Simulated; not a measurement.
**Be: further runs on a relaxed guess**

Aim: for this structure of Be, compute bands, density of states and charges, tighten the relaxation and compute its phonons.

Program: an electronic-structure code. Level of theory: DFT PBE, scalar-relativistic, plane waves, PAW. These are calculated values, not measurements.

1 further run of the same task is left out (it didn't finish).

### Step 1. The structure to begin with

It takes space group Fm-3m (No. 225, cubic). The conventional cell has a = 3.157 Å, b = 3.157 Å, c = 3.157 Å, α = 90.00°, β = 90.00°, γ = 90.00°. Around Be (site symmetry m-3m) lie 12 Be at 2.23 Å.

Coordinates:

```
CELL_PARAMETERS angstrom
0.00000 1.57841 1.57841
1.57841 0.00000 1.57841
1.57841 1.57841 0.00000
ATOMIC_POSITIONS crystal
Be 0.00000 0.00000 0.00000
```

It is the end of an earlier relaxation with the same method, from a database cell with other species swapped in; it is a trial structure. At a tolerance of 0.05 Å it has space group Fm-3m (No. 225); it has 7.86 Å³/atom, an uncorrected energy of +0.08 eV/atom over the standard state.

### Step 2. Static run: bands, density of states and charges

input.yaml

```yaml
crystal:
  lattice:
    - [0.0, 1.5784114729, 1.5784114729]
    - [1.5784114729, 0.0, 1.5784114729]
    - [1.5784114729, 1.5784114729, 0.0]
  atoms:
    - { symbol: Be, position: [0.0, 0.0, 0.0] }
basis:
  ecutwfc: 420
kpoints:
  mp_grid: { grid: [30, 30, 30] }
  band_path:
    path:
      - [[0.0, 0.0, 0.0], [0.5, 0.0, 0.5], [0.625, 0.25, 0.625]]
      - [[0.375, 0.375, 0.75], [0.0, 0.0, 0.0], [0.5, 0.5, 0.5], [0.5, 0.25, 0.75], [0.5, 0.0, 0.5]]
    npoints: 14
hamiltonian:
  xc: pbe
scf:
  occupations: { method: gaussian, width: 0.1 }
  n_extra_bands: 6
output:
  forces: true
  stress: true
  eigenvalues: true
  populations: true
  dos: { projected: true, de: 0.02, nscf_kmesh: { grid: [36, 36, 36] } }
  bader: true
```

Launch:

```console
$ dft run input.yaml --threads 1 --pin off --max-ram 2560MiB --backend cpu --events-out ev --progress --plain --runs-dir out
```

The log of the run, shortened:

```text
Warning: RAYON_NUM_THREADS=1 ignored (pool sized by the plan → 1); use --threads N
scf.n_extra_bands = 6 over 1 filled bands (N_el = 2.0): the run solves 7 bands
[...]
Pseudopotentials: kind: paw
Pseudopotential: Be, paw, valence charge 2, recommended cutoff 420 eV (normal), Be.paw
Functional definition: PBE
[...]
Crystal: 1 atoms, lattice volume = 7.865 Å³
Basis set: ecut = 420 eV, 169 PW (Γ), exchange–correlation on 30×30×30 points (8 copies of the dense FFT grid, shifted against one another)
Bands: 7, of which v1, the nominal top of the filled ones, is band 1 counted from 1 (0 counted from 0)
Symmetry: 48 space group operations
Space group: Fm-3m (ITA 225), of the structure as read, at distance tolerance 2.0e-5 Å
k-points: 752 of 27000
[...]
SCF iter   1: F=—  HF=-92.682887 eV  |F-HF|=—  |Δ(HF+E_count)|=         —  Δρ=1.24e-3  dr2=4.94e-5  ethr=1.77e-3  ⟨swp⟩=4.5  Hψ=38236  notcnv=0  defer=2
[...]
SCF iter   6: F=-92.682887 eV  HF=-92.682887 eV  |F-HF|=2.84e-14  |Δ(HF+E_count)|=  1.42e-13  Δρ=4.93e-9  dr2=5.23e-16  ethr=1.00e-12  ⟨swp⟩=3.6  Hψ=21144  notcnv=0
[...]
NSCF: frozen V_eff on 86 k-points
NSCF: frozen V_eff on 1240 k-points
SCF converged after 6 iterations
Free energy (F): -92.682887 eV
[...]
E sigma→0 (E₀):  -92.682650 eV
Entropy (-TS):   -0.000474 eV (-0.474 meV/atom)
Fermi energy:    8.688117 eV
[...]
--- Forces (eV/Å), atoms counted from 1 ---
  atom   1  Be     0.00000000     0.00000000     0.00000000
[...]
--- Stress (GPa, compression-positive) ---
        0.000591      -0.000000       0.000000
        0.000000       0.000591       0.000000
       -0.000000      -0.000000       0.000591
  P = ⅓ Tr σ = 0.0006 GPa (0.006 kbar)
--- Band table (eV; the first three rows and the last of 752) ---
  k-point 0: bands = ["-3.2060", "28.1289", "28.1289", "28.1289", "37.7788", "37.7788", "37.7788"]
[...]
--- Löwdin populations: 1 site ---
  site symbol       q [e]
     0     Be      1.2469
  spilling = 0.376565 (of n_electrons = 2.000000)
--- Bader charges: 1 site ---
  site symbol  charge [e]  shift [e]
     0     Be      0.0000     0.0000
  estimated error of the sums over rays = 1.6e-8 e
```

Wall time 13 s (1 thread of Arm Neoverse V1, shared host); peak memory 0.31 GiB.

By site:

```csv
atom,Löwdin electrons,Bader charge (e),Bader volume (Å³)
Be1,1.25,+0.00,7.9
```

The Löwdin counts miss 0.75 of the 2 electrons, which the atomic orbitals do not span, so they are no charges.

From bands.tsv, the levels nearest the Fermi level at the path's corners, in eV from the Fermi level:

| point | band 1 | band 2 | band 3 |
| --- | --- | --- | --- |
| Γ | -11.89 | 19.44 | 19.44 |
| X | -2.69 | 3.83 | 9.52 |
| U | -0.86 | 0.41 | 6.61 |
| K | -0.86 | 0.41 | 6.61 |
| Γ | -11.89 | 19.44 | 19.44 |
| L | -5.31 | 0.00 | 16.50 |
| W | 0.94 | 0.94 | 3.12 |
| X | -2.69 | 3.83 | 9.52 |

States per cell in windows of 1 eV, from dos.tsv and pdos.tsv (zero at the Fermi level):

```csv
from,to,total,Be 2s
-8,-7,0.18,0.17
-7,-6,0.21,0.18
-6,-5,0.26,0.17
-5,-4,0.26,0.13
-4,-3,0.23,0.10
-3,-2,0.21,0.06
-2,-1,0.14,0.02
-1,0,0.06,0.01
0,1,0.34,0.18
1,2,0.28,0.07
2,3,0.23,0.03
3,4,0.24,0.04
4,5,0.22,0.02
5,6,0.22,0.02
```

### Step 3. Variant: xc rpbe, pseudopotentials.kind nc, pseudopotentials.accuracy standard, ecutwfc left out

input.yaml

```yaml
crystal:
  lattice:
    - [0.0, 1.5784114729, 1.5784114729]
    - [1.5784114729, 0.0, 1.5784114729]
    - [1.5784114729, 1.5784114729, 0.0]
  atoms:
    - { symbol: Be, position: [0.0, 0.0, 0.0] }
kpoints:
  mp_grid: { grid: [30, 30, 30] }
hamiltonian:
  xc: rpbe
  pseudopotentials: { kind: nc, accuracy: standard }
scf:
  occupations: { method: gaussian, width: 0.1 }
output:
  forces: true
  eigenvalues: true
  stress: true
```

Launch:

```console
$ dft run input.yaml --threads 1 --pin off --max-ram 2560MiB --backend cpu --events-out ev --progress --plain --runs-dir out
```

The log of the run, shortened:

```text
Warning: RAYON_NUM_THREADS=1 ignored (pool sized by the plan → 1); use --threads N
[...]
Pseudopotentials: kind: nc
Pseudopotential: Be, nc, valence charge 4, recommended cutoff 1197.300995 eV (normal), Be.nc.paw (PseudoDojo's, or run here from an input of PseudoDojo's; its table is named by hamiltonian.pseudopotentials.accuracy)
Functional definition: RPBE
[...]
Crystal: 1 atoms, lattice volume = 7.865 Å³
Basis set: ecut = 1197.300995 eV, 725 PW (Γ), exchange–correlation on 54×54×54 points (8 copies of the dense FFT grid, shifted against one another)
Bands: 6, of which v1, the nominal top of the filled ones, is band 2 counted from 1 (1 counted from 0)
[... 2 set-up lines as earlier in the session ...]
k-points: 752 of 27000
[...]
SCF iter   1: F=—  HF=-380.406899 eV  |F-HF|=—  |Δ(HF+E_count)|=         —  Δρ=3.37e-2  dr2=7.75e-3  ethr=3.10e-3  ⟨swp⟩=4.8  Hψ=41859  notcnv=0
[...]
SCF iter   5: F=-380.406504 eV  HF=-380.406504 eV  |F-HF|=2.40e-11  |Δ(HF+E_count)|=   2.23e-8  Δρ=2.50e-6  dr2=6.94e-11  ethr=5.19e-10  ⟨swp⟩=2.0  Hψ=14181  notcnv=0
[...]
SCF converged after 5 iterations
Free energy (F): -380.406504 eV
[...]
E sigma→0 (E₀):  -380.406237 eV
Entropy (-TS):   -0.000535 eV (-0.535 meV/atom)
Fermi energy:    9.465896 eV
[...]
--- Forces (eV/Å), atoms counted from 1 ---
  atom   1  Be    -0.00000000    -0.00000000     0.00000000
[...]
--- Stress (GPa, compression-positive) ---
        4.399124       0.000000       0.000000
       -0.000000       4.399124       0.000000
        0.000000      -0.000000       4.399124
  P = ⅓ Tr σ = 4.3991 GPa (43.991 kbar)
--- Band table (eV; the first three rows and the last of 752) ---
  k-point 0: bands = ["-91.4151", "-2.4823", "29.1441", "29.1441", "29.1441", "38.5976"]
[...]
```

Wall time 9.1 s (1 thread of Arm Neoverse V1, shared host); peak memory 0.39 GiB.

```csv
run,ending,energy change,pressure (GPa),gap (eV),force (eV/Å),cycles,time
step 2,converged,-,0.0,0.00,0.00,6,13 s
variant,converged,not comparable,4.4,0.00,0.00,5,9.1 s
```

A change of functional and potentials puts the total energy on another scale; the pressure goes from 0.0 to 4.4 GPa. The cutoff changed too.

(Continued in part 2 of 2.)
